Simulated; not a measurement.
**AlSiH₃O₂: a short trajectory**

What does AlSiH₃O₂ do in its first 30 fs with a Langevin thermostat, with the temperature set to 300 K?

Computed with an electronic-structure code, Gaussian basis. Level: PBE/def2-SVP with D4 dispersion.

### Step 1. The relaxed structure

The structure was relaxed beforehand with PBE0-D4/def2-TZVP.

SMILES `[OH][Al]1[O][SiH2]1`, 7 atoms, charge 0, spin multiplicity 1.

Atoms are counted from 1 here; the program's logs count them from 0.

Bond lengths: O1–Al2 1.681 Å, O1–H5 0.955 Å, Al2–O3 1.732 Å, Al2–Si4 2.270 Å, O3–Si4 1.684 Å, Si4–H6 1.489 Å, Si4–H7 1.489 Å. Angles: Al2–O1–H5 125.8°, O1–Al2–O3 129.6°, O1–Al2–Si4 177.0°, O3–Al2–Si4 47.5°, Al2–O3–Si4 83.3°, Al2–Si4–O3 49.3°, Al2–Si4–H6 126.4°, Al2–Si4–H7 126.3°, O3–Si4–H6 115.2°, O3–Si4–H7 115.2°, H6–Si4–H7 107.0°.

As a file:

```xyz
7

O    -2.0944   -1.0114   -0.9296
Al   -0.6984   -0.2729   -0.3546
O     0.4857   -0.8683    0.7603
Si    1.2078    0.6281    0.4855
H    -2.7136   -0.6296   -1.5485
H     1.3153    1.5103    1.6806
H     2.5588    0.5759   -0.1393
```

### Step 2. Dynamics

The input, in.yaml:

```yaml
crystal:
  periodic: [false, false, false]
  atoms:
    - {symbol: O, position_ang: [-2.094393, -1.011375, -0.929649]}
    - {symbol: Al, position_ang: [-0.698364, -0.272939, -0.354564]}
    - {symbol: O, position_ang: [0.485717, -0.868332, 0.760316]}
    - {symbol: Si, position_ang: [1.207847, 0.628094, 0.485451]}
    - {symbol: H, position_ang: [-2.713597, -0.629585, -1.548450]}
    - {symbol: H, position_ang: [1.315292, 1.510250, 1.680579]}
    - {symbol: H, position_ang: [2.558798, 0.575887, -0.139285]}
basis:
  gaussian: {orbitals: def2-SVP}
hamiltonian: {xc: {name: PBE}, dispersion: d4}
md: {timestep: 1 fs, n_steps: 30, ensemble: nvt_langevin, temperature: 300, initial_velocities: maxwell_boltzmann, friction: 0.01, seed: 204}
```

The run is started by

```console
$ dft run in.yaml --threads 2 --pin off --events-out ev --progress --plain --max-ram 4352MiB
```

The log of the run:

```text
Functional definition: PBE
  name "PBE"
  cite "Perdew, Burke & Ernzerhof, Phys. Rev. Lett. 77, 3865 (1996) doi:10.1103/PhysRevLett.77.3865"
  parent pbe
  parameter kappa = 0.804
  parameter beta = 0.06672455060314922
  exchange = pbe_x(kappa = kappa, mu = beta*pi^2/3)
  correlation = pbe_c(beta = beta)
849 factors; their error is unknown
mean field evaluation 1: about -18586.0416 eV, gradient 8.5e1 eV
mean field evaluation 2: about -18447.4481 eV, gradient 2.3e2 eV
mean field evaluation 4: about -18596.6733 eV, gradient 3.6e1 eV
mean field evaluation 8: about -18599.4400 eV, gradient 2.3e-1 eV
mean field evaluation 16: about -18599.3872 eV, gradient 3.5e-5 eV
mean field -18599.38716345 eV, -683.5148711395 hartree, gradient 3.5e-5 eV, S^2 0.000000; 0 other end points of the search recorded, 0 dependent functions left out
the calculation of the forces begins
reference -18599.38720265 eV, -683.5148725800 hartree; 23, 23 occupied and 56, 56 virtual orbitals, 849 factors
md step     0: t =     0.00 fs  T =   257.1 K  F+E_penalty+E_count = -18599.51699311 eV  E_kin = 0.232668 eV  (26 SCF iters)
these checks for a lower state are left out or cut short: starts, cluster_reference, orbital_swaps, neighbouring_geometries, increment
849 factors; their error is unknown
mean field -18599.39057849 eV, -683.5149966399 hartree, gradient 2.0e-5 eV, S^2 0.000000; 0 other end points of the search recorded, 0 dependent functions left out
the calculation of the forces begins
reference -18599.39061771 eV, -683.5149980811 hartree; 23, 23 occupied and 56, 56 virtual orbitals, 849 factors
md step     1: t =     1.00 fs  T =   287.5 K  F+E_penalty+E_count = -18599.52037452 eV  E_kin = 0.260158 eV  (29 SCF iters, 3 dispersion substeps)
these checks for a lower state are left out or cut short: starts, cluster_reference, orbital_swaps, neighbouring_geometries, increment
849 factors; their error is unknown
mean field -18599.39003452 eV, -683.5149766493 hartree, gradient 2.0e-5 eV, S^2 0.000000; 0 other end points of the search recorded, 0 dependent functions left out
the calculation of the forces begins
reference -18599.39007377 eV, -683.5149780918 hartree; 23, 23 occupied and 56, 56 virtual orbitals, 849 factors
md step     2: t =     2.00 fs  T =   260.5 K  F+E_penalty+E_count = -18599.51977157 eV  E_kin = 0.235690 eV  (29 SCF iters, 3 dispersion substeps)
[... from here on, the SCF cycles and remarks between the steps are left out ...]
md step     3: t =     3.00 fs  T =   253.9 K  F+E_penalty+E_count = -18599.51517324 eV  E_kin = 0.229777 eV  (29 SCF iters, 3 dispersion substeps)
md step     4: t =     4.00 fs  T =   264.3 K  F+E_penalty+E_count = -18599.51583196 eV  E_kin = 0.239166 eV  (29 SCF iters, 3 dispersion substeps)
md step     5: t =     5.00 fs  T =   259.8 K  F+E_penalty+E_count = -18599.51935559 eV  E_kin = 0.235112 eV  (29 SCF iters, 3 dispersion substeps)
md step     6: t =     6.00 fs  T =   272.5 K  F+E_penalty+E_count = -18599.51578586 eV  E_kin = 0.246558 eV  (29 SCF iters, 3 dispersion substeps)
md step     7: t =     7.00 fs  T =   240.2 K  F+E_penalty+E_count = -18599.49501328 eV  E_kin = 0.217322 eV  (29 SCF iters, 3 dispersion substeps)
md step     8: t =     8.00 fs  T =   218.8 K  F+E_penalty+E_count = -18599.47364507 eV  E_kin = 0.197985 eV  (29 SCF iters, 3 dispersion substeps)
md step     9: t =     9.00 fs  T =   213.9 K  F+E_penalty+E_count = -18599.46461958 eV  E_kin = 0.193569 eV  (29 SCF iters, 3 dispersion substeps)
md step    10: t =    10.00 fs  T =   232.0 K  F+E_penalty+E_count = -18599.45576073 eV  E_kin = 0.209882 eV  (30 SCF iters, 3 dispersion substeps)
md step    11: t =    11.00 fs  T =   222.9 K  F+E_penalty+E_count = -18599.44119042 eV  E_kin = 0.201642 eV  (30 SCF iters, 3 dispersion substeps)
md step    12: t =    12.00 fs  T =   216.5 K  F+E_penalty+E_count = -18599.43013834 eV  E_kin = 0.195887 eV  (29 SCF iters, 3 dispersion substeps)
md step    13: t =    13.00 fs  T =   219.9 K  F+E_penalty+E_count = -18599.43057104 eV  E_kin = 0.199002 eV  (29 SCF iters, 3 dispersion substeps)
md step    14: t =    14.00 fs  T =   217.0 K  F+E_penalty+E_count = -18599.43152810 eV  E_kin = 0.196321 eV  (29 SCF iters, 3 dispersion substeps)
md step    15: t =    15.00 fs  T =   192.9 K  F+E_penalty+E_count = -18599.41707623 eV  E_kin = 0.174508 eV  (29 SCF iters, 3 dispersion substeps)
md step    16: t =    16.00 fs  T =   182.7 K  F+E_penalty+E_count = -18599.39582656 eV  E_kin = 0.165305 eV  (30 SCF iters, 3 dispersion substeps)
md step    17: t =    17.00 fs  T =   155.3 K  F+E_penalty+E_count = -18599.38505191 eV  E_kin = 0.140553 eV  (29 SCF iters, 3 dispersion substeps)
md step    18: t =    18.00 fs  T =   170.1 K  F+E_penalty+E_count = -18599.38045383 eV  E_kin = 0.153917 eV  (29 SCF iters, 3 dispersion substeps)
md step    19: t =    19.00 fs  T =   158.9 K  F+E_penalty+E_count = -18599.37380278 eV  E_kin = 0.143750 eV  (30 SCF iters, 3 dispersion substeps)
md step    20: t =    20.00 fs  T =   164.1 K  F+E_penalty+E_count = -18599.36946678 eV  E_kin = 0.148443 eV  (30 SCF iters, 3 dispersion substeps)
md step    21: t =    21.00 fs  T =   161.4 K  F+E_penalty+E_count = -18599.36912856 eV  E_kin = 0.146065 eV  (30 SCF iters, 3 dispersion substeps)
md step    22: t =    22.00 fs  T =   182.2 K  F+E_penalty+E_count = -18599.36916230 eV  E_kin = 0.164874 eV  (29 SCF iters, 3 dispersion substeps)
md step    23: t =    23.00 fs  T =   192.9 K  F+E_penalty+E_count = -18599.36608827 eV  E_kin = 0.174558 eV  (30 SCF iters, 3 dispersion substeps)
md step    24: t =    24.00 fs  T =   209.3 K  F+E_penalty+E_count = -18599.36507121 eV  E_kin = 0.189408 eV  (29 SCF iters, 3 dispersion substeps)
md step    25: t =    25.00 fs  T =   220.5 K  F+E_penalty+E_count = -18599.36963680 eV  E_kin = 0.199501 eV  (29 SCF iters, 3 dispersion substeps)
md step    26: t =    26.00 fs  T =   242.1 K  F+E_penalty+E_count = -18599.37934865 eV  E_kin = 0.219082 eV  (29 SCF iters, 3 dispersion substeps)
md step    27: t =    27.00 fs  T =   236.3 K  F+E_penalty+E_count = -18599.39338638 eV  E_kin = 0.213784 eV  (29 SCF iters, 3 dispersion substeps)
md step    28: t =    28.00 fs  T =   241.6 K  F+E_penalty+E_count = -18599.41358071 eV  E_kin = 0.218631 eV  (28 SCF iters, 3 dispersion substeps)
md step    29: t =    29.00 fs  T =   279.1 K  F+E_penalty+E_count = -18599.43886071 eV  E_kin = 0.252498 eV  (29 SCF iters, 3 dispersion substeps)
these checks for a lower state are left out or cut short: starts, cluster_reference, orbital_swaps, neighbouring_geometries, increment
849 factors; their error is unknown
mean field -18599.33540888 eV, -683.5129691939 hartree, gradient 2.6e-5 eV, S^2 0.000000; 0 other end points of the search recorded, 0 dependent functions left out
the calculation of the forces begins
reference -18599.33544798 eV, -683.5129706310 hartree; 23, 23 occupied and 56, 56 virtual orbitals, 849 factors
849 factors; their error is unknown
mean field evaluation 256: about -18599.3711 eV, gradient 2.3e0 eV
mean field -18599.33540888 eV, -683.5129691939 hartree, gradient 2.6e-5 eV, S^2 0.000000; 1 other end points of the search recorded, 0 dependent functions left out
the calculation of the forces begins
reference -18599.33544798 eV, -683.5129706310 hartree; 23, 23 occupied and 56, 56 virtual orbitals, 849 factors
md step    30: t =    30.00 fs  T =   297.8 K  F+E_penalty+E_count = -18599.46280553 eV  E_kin = 0.269453 eV  (29 SCF iters, 3 dispersion substeps)
Total energy: -18599.46284464 eV, -683.5176523717 hartree
Atom 0 at    -2.172776    -1.085996    -0.782520 Å, force     0.796706     0.245467     0.230520 eV/Å
Atom 1 at    -0.659985    -0.316121    -0.429207 Å, force    -0.065799    -0.187182     0.532780 eV/Å
Atom 2 at     0.453781    -0.781956     0.882911 Å, force     0.085087     0.801560    -0.566902 eV/Å
Atom 3 at     1.272716     0.739828     0.458544 Å, force    -0.734665    -0.732436     0.435724 eV/Å
Atom 4 at    -2.854285    -0.929026    -1.450003 Å, force     0.057119     0.141444    -0.093041 eV/Å
Atom 5 at     1.391726     1.735975     1.622785 Å, force    -0.225566    -0.197672    -0.334014 eV/Å
Atom 6 at     2.691225     0.579343    -0.006234 Å, force     0.087119    -0.071182    -0.205066 eV/Å
Dipole moment:    -0.302321     0.233312    -0.518119 e Å
```

Wall time 17 s (2 threads of Intel Xeon 6975P-C, shared host).

### Step 3. Frames and traces

One row in 2; energies are counted from the first frame:

```csv
time (fs),T (K),potential (meV),O3–Si4 (Å)
0.0,257,0.0,1.684
2.0,260,-2.8,1.705
4.0,264,1.2,1.726
6.0,272,1.2,1.746
8.0,219,43.3,1.765
10.0,232,61.2,1.784
12.0,216,86.9,1.803
14.0,217,85.5,1.817
16.0,183,121.2,1.828
18.0,170,136.5,1.839
20.0,164,147.5,1.843
22.0,182,147.8,1.840
24.0,209,151.9,1.832
26.0,242,137.6,1.817
28.0,242,103.4,1.800
30.0,298,54.2,1.779
```

Positions (Å) and forces (eV/Å) at 30.0 fs:

```xyz
7

O    -2.173   -1.086   -0.783    0.797    0.245    0.231
Al   -0.660   -0.316   -0.429   -0.066   -0.187    0.533
O     0.454   -0.782    0.883    0.085    0.802   -0.567
Si    1.273    0.740    0.459   -0.735   -0.732    0.436
H    -2.854   -0.929   -1.450    0.057    0.141   -0.093
H     1.392    1.736    1.623   -0.226   -0.198   -0.334
H     2.691    0.579   -0.006    0.087   -0.071   -0.205
```

### Step 4. Results

| quantity | value |
| --- | --- |
| length | 30 steps of 1.0 fs |
| temperature, first and last frame | 257, 298 K |
| temperature, second half | mean 205 K, from 155 to 298 K |
| swing of the potential | 155 meV |
| range of O3–Si4 | 1.684 to 1.843 Å |

In words: The temperature starts at 257 K and ranges from 155 to 298 K; in so small a system it swings widely. The first value differs from the one set because the log counts other degrees of freedom than the draw of velocities did. O3–Si4 swings most, by 0.16 Å; no bond breaks. A run of 30 fs gives no averages.
